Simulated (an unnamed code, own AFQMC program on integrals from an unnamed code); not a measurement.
# The nitrogen atom (quartet): AFQMC on the coupled-cluster ladder, cc-pVQZ, part 2 of 2

unnamed code, Gaussian basis, and an in-house AFQMC program on its integrals; all values are calculated; cc-pVQZ, frozen cores. The steps go on from the part before.

## Step 11: Full CI (sextet)

in.yaml

```yaml
crystal:
  periodic: [false, false, false]
  atoms:
    - {symbol: N, position_ang: [0.000000, 0.000000, 0.000000]}
basis:
  gaussian: {orbitals: cc-pVQZ}
magnetization: {spin_polarized: false, initial_magnetization: 5}
correlation: {method: fci, electrons: outside_noble_gas}
```

On the command line:

```sh
$ dft run in.yaml --threads 1 --pin off --events-out ev --progress --plain --max-ram 24576MiB --backend cuda --devices 0, --max-vram 18GiB
```

What it wrote, shortened:

```text
Functional definition: HF
  name "HF"
  cite "Fock, Z. Phys. 61, 126 (1930) doi:10.1007/BF01340294"
  parent pbe
[...]
575 factors; integrals over basis functions are off by at most 2.1e-8 eV
[...]
mean field -1460.84201286 eV, -53.6849537782 hartree, gradient 6.3e-6 eV, S^2 8.750000; 7 other end points of the search recorded, 0 dependent functions left out
[...]
determinant -1460.84201286 eV, -53.6849537782 hartree, with singles and doubles -1462.13978133 eV, -53.7326458899 hartree
determinant -1459.91797155 eV, -53.6509958864 hartree, with singles and doubles -1461.04277827 eV, -53.6923317711 hartree
1 core orbitals not correlated: weight in the atoms' cores, before any rotation towards them, 1.000 or more for the frozen orbitals, at most 0.000 for the correlated occupied ones
reference -1460.84201286 eV, -53.6849537782 hartree; 5, 0 occupied and 49, 54 virtual orbitals, 575 factors
state -1462.17755726 eV, -53.7340341297 hartree
Total energy: -1462.17755726 eV, -53.7340341297 hartree
```

It took 91 s on 1 × NVIDIA H100 80GB HBM3 with 1 thread of AMD EPYC 7R13 (Zen 3), shared host.

From the report: 396,458 determinants, symmetry Au.

## Step 12: CCSDT(Q) on UHF

in.yaml

```yaml
crystal:
  periodic: [false, false, false]
  atoms:
    - {symbol: N, position_ang: [0.000000, 0.000000, 0.000000]}
basis:
  gaussian: {orbitals: cc-pVQZ}
magnetization: {spin_polarized: true, initial_magnetization: 3}
correlation: {method: ccsdt_q, electrons: outside_noble_gas}
```

Launched as before.

What it wrote, shortened:

```text
Functional definition: HF
  name "HF"
  cite "Fock, Z. Phys. 61, 126 (1930) doi:10.1007/BF01340294"
  parent pbe
[...]
575 factors; integrals over basis functions are off by at most 2.1e-8 eV
[...]
mean field -1480.40058250 eV, -54.4037179554 hartree, gradient 6.5e-7 eV, S^2 3.757415; 0 other end points of the search recorded, 0 dependent functions left out
1 core orbitals not correlated: weight in the atoms' cores, before any rotation towards them, 1.000 or more for the frozen orbitals, at most 0.000 for the correlated occupied ones
reference -1480.40058250 eV, -54.4037179554 hartree; 4, 1 occupied and 50, 53 virtual orbitals, 575 factors
second order -2.82665134 eV of doubles, -0.00000000 eV of singles
cycle   1  -3.12549591 eV  change   -3.0e-1 eV  update   3.4e-2
[...]
cycle  11  -3.30455319 eV  change    8.7e-8 eV  update   3.7e-8
perturbative correction -0.00138483 eV, -0.0000508914 hartree
Total energy: -1483.70652052 eV, -54.5252089367 hartree
```

Run time: 4.1 s. Hardware: 1 × NVIDIA H100 80GB HBM3 with 1 thread of AMD EPYC 7R13 (Zen 3), shared host.

From the report: ⟨S²⟩ of the determinant 3.757 (pure quartet: 3.75); correlation -3.3059 eV; T1 0.006; largest double amplitude 0.04.

## Step 13: Phaseless AFQMC, CISD trial on UHF

It reads the integrals that the CCSD(T) run on this determinant wrote.

On the command line:

```sh
$ afqmc ham --method phaseless --trial cisd --walkers 4000 --populations 20 --least-time 60 --time-step 0.005 --steps-per-block 50 --equilibration-blocks 28 --max-blocks 4000 --target-error 8e-05 --factor-cut 1e-05 --start spin_pure --seed 6194 --release-times 0.24,0.5,1,1.5 --release-step 0.02 --release-every 3 --taylor-order 6
```

What it wrote:

```text
orbitals 54  electrons 4 1  factors 329 of 329
reference energy -54.40371795 Eh
CCSD correlation -0.11829660 Eh in 7 cycles, weight of the determinant in the CISD state 0.9635
energy of the start -54.521963 Eh
 block  time / (1/Eh)  mean weight  energy / Eh
     1     0.250  0.9999  -54.522798
     2     0.500  1.0001  -54.523683
     3     0.750  1.0002  -54.524299
     4     1.000  1.0001  -54.524573
     5     1.250  0.9997  -54.524826
     6     1.500  0.9998  -54.524979
     7     1.750  1.0002  -54.525259
     8     2.000  1.0002  -54.525114
     9     2.250  1.0003  -54.525063
    10     2.500  1.0000  -54.525295
    11     2.750  0.9998  -54.525158
    12     3.000  0.9998  -54.525124
    13     3.250  1.0000  -54.525328
    14     3.500  0.9997  -54.525334
    15     3.750  0.9998  -54.525289
    16     4.000  1.0001  -54.525281
    17     4.250  0.9999  -54.524928
    18     4.500  1.0001  -54.525092
    19     4.750  1.0000  -54.525177
    20     5.000  1.0001  -54.525332
    21     5.250  1.0001  -54.525363
    22     5.500  1.0002  -54.525021
    23     5.750  0.9999  -54.524900
    24     6.000  0.9999  -54.525028
    25     6.250  1.0002  -54.525175
    26     6.500  0.9997  -54.525155
    27     6.750  1.0000  -54.525343
    28     7.000  0.9996  -54.525097
    29     7.250  0.9997  -54.524987
    30     7.500  0.9996  -54.524927
    31     7.750  0.9998  -54.524797
    32     8.000  0.9999  -54.525006
    33     8.250  1.0002  -54.525046
    34     8.500  0.9998  -54.525065
    35     8.750  0.9999  -54.525160
    36     9.000  1.0002  -54.525256
    37     9.250  1.0004  -54.524989
    38     9.500  0.9998  -54.524994
    39     9.750  1.0001  -54.525078
    40    10.000  0.9999  -54.525356
    41    10.250  1.0001  -54.525122
    42    10.500  1.0001  -54.525283
    43    10.750  1.0001  -54.525066
    44    11.000  0.9998  -54.525121
    45    11.250  1.0001  -54.525106
    46    11.500  0.9997  -54.525124
    47    11.750  1.0003  -54.525092
    48    12.000  0.9998  -54.525036
    49    12.250  1.0000  -54.525058
    50    12.500  0.9995  -54.525030
    51    12.750  0.9998  -54.524984
    52    13.000  0.9999  -54.524984
    53    13.250  0.9997  -54.525067
    54    13.500  1.0000  -54.525145
    55    13.750  1.0000  -54.525124
    56    14.000  1.0000  -54.525108
    57    14.250  1.0001  -54.525059
    58    14.500  1.0004  -54.525039
    59    14.750  1.0002  -54.525051
    60    15.000  0.9999  -54.525144
    61    15.250  1.0000  -54.525178
    62    15.500  1.0001  -54.525308
    63    15.750  1.0000  -54.525118
    64    16.000  1.0000  -54.525069
    65    16.250  1.0000  -54.525266
    66    16.500  1.0000  -54.525249
    67    16.750  1.0001  -54.525088
    68    17.000  0.9999  -54.525136
    69    17.250  1.0001  -54.525034
    70    17.500  1.0002  -54.525143
    71    17.750  1.0000  -54.525149
    72    18.000  1.0003  -54.525255
    73    18.250  1.0003  -54.525056
    74    18.500  1.0003  -54.525180
    75    18.750  1.0000  -54.525025
    76    19.000  1.0000  -54.525126
    77    19.250  1.0002  -54.525155
    78    19.500  1.0002  -54.525144
error from the spread of 20 populations
released: time / (1/Eh)  energy / Eh  error  mean overlap
  0.24  -54.525156  0.000020  0.9972
  0.50  -54.525176  0.000023  0.9972
  1.00  -54.525205  0.000024  0.9924
  1.50  -54.525210  0.000024  0.9874
energy -54.525102 +/- 0.000027 Eh
```

Energy -1483.7036 ± 0.0007 eV. Caveats: constraint bias not in the error.

## Step 14: Phaseless AFQMC, single-determinant trial on UHF

It reads the integrals that the CCSD(T) run on this determinant wrote.

On the command line:

```sh
$ afqmc ham --method phaseless --trial hf --walkers 4000 --populations 20 --least-time 40 --time-step 0.005 --steps-per-block 20 --equilibration-blocks 112 --max-blocks 4000 --target-error 0.00042 --factor-cut 1e-05 --start spin_pure --seed 6558 --taylor-order 6
```

What it wrote:

```text
orbitals 54  electrons 4 1  factors 329 of 329
reference energy -54.40371795 Eh
CCSD correlation -0.11829660 Eh in 7 cycles, weight of the determinant in the CISD state 0.9635
energy of the start -54.403848 Eh
 block  time / (1/Eh)  mean weight  energy / Eh
     1     0.100  1.0010  -54.446127
     2     0.200  1.0008  -54.469832
     3     0.300  1.0012  -54.486110
     4     0.400  1.0010  -54.494449
     5     0.500  1.0006  -54.501241
     6     0.600  1.0008  -54.506660
     7     0.700  1.0001  -54.509492
     8     0.800  1.0001  -54.511443
     9     0.900  1.0002  -54.513571
    10     1.000  1.0001  -54.514648
    13     1.300  0.9998  -54.520109
    17     1.700  1.0000  -54.523089
    21     2.100  1.0002  -54.523250
    25     2.500  0.9996  -54.526828
    29     2.900  0.9998  -54.526688
    33     3.300  1.0000  -54.523050
    37     3.700  0.9997  -54.524140
    41     4.100  1.0000  -54.526387
    45     4.500  1.0000  -54.523434
    49     4.900  0.9999  -54.525074
    53     5.300  1.0001  -54.525921
    57     5.700  0.9998  -54.525431
    61     6.100  1.0001  -54.524788
    65     6.500  1.0000  -54.527060
    69     6.900  0.9994  -54.525922
    73     7.300  1.0001  -54.526171
    77     7.700  1.0003  -54.525879
    81     8.100  1.0001  -54.526661
    85     8.500  1.0001  -54.525952
    89     8.900  0.9999  -54.529841
    93     9.300  1.0002  -54.526107
    97     9.700  1.0001  -54.524081
   101    10.100  0.9996  -54.524816
   105    10.500  0.9999  -54.525368
   109    10.900  1.0000  -54.523261
   113    11.300  0.9999  -54.523328
   117    11.700  0.9997  -54.522170
   121    12.100  1.0001  -54.526180
   125    12.500  0.9999  -54.524317
   129    12.900  0.9996  -54.521497
   133    13.300  1.0001  -54.525235
   137    13.700  1.0001  -54.527105
   141    14.100  1.0002  -54.526490
   145    14.500  0.9996  -54.525795
   149    14.900  0.9999  -54.526066
   153    15.300  0.9994  -54.525594
   157    15.700  1.0005  -54.526205
   161    16.100  1.0000  -54.523480
   165    16.500  0.9999  -54.523942
   169    16.900  0.9999  -54.522446
   173    17.300  0.9997  -54.522263
   177    17.700  1.0002  -54.525487
   181    18.100  0.9999  -54.525611
   185    18.500  1.0000  -54.527877
   189    18.900  1.0002  -54.524277
error from the spread of 20 populations
energy -54.524594 +/- 0.000392 Eh
```

Energy -1483.6898 ± 0.0107 eV. Caveats: constraint bias not in the error.

## Step 15: Free-projection AFQMC, CISD trial on UHF

It reads the integrals that the CCSD(T) run on this determinant wrote.

On the command line:

```sh
$ afqmc ham --method free --trial cisd --walkers 4000 --time-step 0.03 --max-blocks 4000 --target-error 0.00017 --factor-cut 1e-05 --seed 5608 --times 0,0.3,0.6,1.2,1.8,2.4,3.6,4.8,6 --taylor-order 8
```

What it wrote:

```text
orbitals 54  electrons 4 1  factors 329 of 329
reference energy -54.40371795 Eh
CCSD correlation -0.11829660 Eh in 7 cycles, weight of the determinant in the CISD state 0.9635
repeat  energy at the last time / Eh  error
    10  -54.525148  0.000048
    20  -54.525182  0.000041
    30  -54.525216  0.000035
time / (1/Eh)  energy / Eh  error  mean overlap
  0.00  -54.522017  0.000003  1.0379
  0.30  -54.524593  0.000010  1.0349
  0.60  -54.525014  0.000009  1.0308
  1.20  -54.525179  0.000016  1.0232
  1.80  -54.525211  0.000018  1.0171
  2.40  -54.525219  0.000018  1.0117
  3.60  -54.525197  0.000022  1.0037
  4.80  -54.525202  0.000022  0.9870
  6.00  -54.525222  0.000034  0.9760
energy -54.525222 +/- 0.000034 Eh
```

Hardware: 1 × NVIDIA H100 80GB HBM3 with 2 threads of AMD EPYC 7R13 (Zen 3), shared host.

Energy -1483.7069 ± 0.0009 eV. Caveats: remainder of the start not in the error.

## Step 16: All levels side by side

The full CI on restricted orbitals is not used as the yardstick for these unrestricted rows.

On the UHF determinant, counted from CCSDT(Q) (a yardstick, not exact):

```tsv
level	energy (eV)	from CCSDT(Q) (kcal/mol)	statistical error (kcal/mol)
HF	-1480.4006	+76.24	
MP2	-1483.2272	+11.05	
CCSD	-1483.6196	+2.00	
CCSD(T)	-1483.6960	+0.24	
CCSDT(Q)	-1483.7065	0.00	
Phaseless AFQMC, CISD trial, step 0.005, 4000 walkers	-1483.7036	+0.07	0.02
Phaseless AFQMC, single-determinant trial, step 0.005, 4000 walkers	-1483.6898	+0.39	0.25
Free-projection AFQMC, CISD trial, step 0.03, 4000 walkers	-1483.7069	-0.01	0.02
```

The functionals' totals stand on their own zeros and serve differences with other points: PBE -1483.933 eV; r2SCAN -1485.262 eV; PBE0 -1484.247 eV; B3LYP -1485.887 eV; wB97M-V -1485.573 eV; B2PLYP -1485.008 eV.

## Step 17: Outcome

This closing draws on all 2 parts.

```
                                                      quantity                  value
                                  CCSD(T) on UHF from CCSDT(Q)         +0.24 kcal/mol
              Phaseless AFQMC, CISD trial on UHF from CCSDT(Q)  +0.07 ± 0.02 kcal/mol
Phaseless AFQMC, single-determinant trial on UHF from CCSDT(Q)  +0.39 ± 0.25 kcal/mol
        Free-projection AFQMC, CISD trial on UHF from CCSDT(Q)  -0.01 ± 0.02 kcal/mol
```

In words: On UHF the phaseless walk with the CISD trial lies +0.07 kcal/mol from CCSDT(Q), 4 times its error bar. Free projection has no constraint; at the last time it gives -0.01 ± 0.02 kcal/mol, and from a start that isn't spin pure other spins can mix in. Error bars are statistical and leave out the constraint, the time step and what remains of the start.
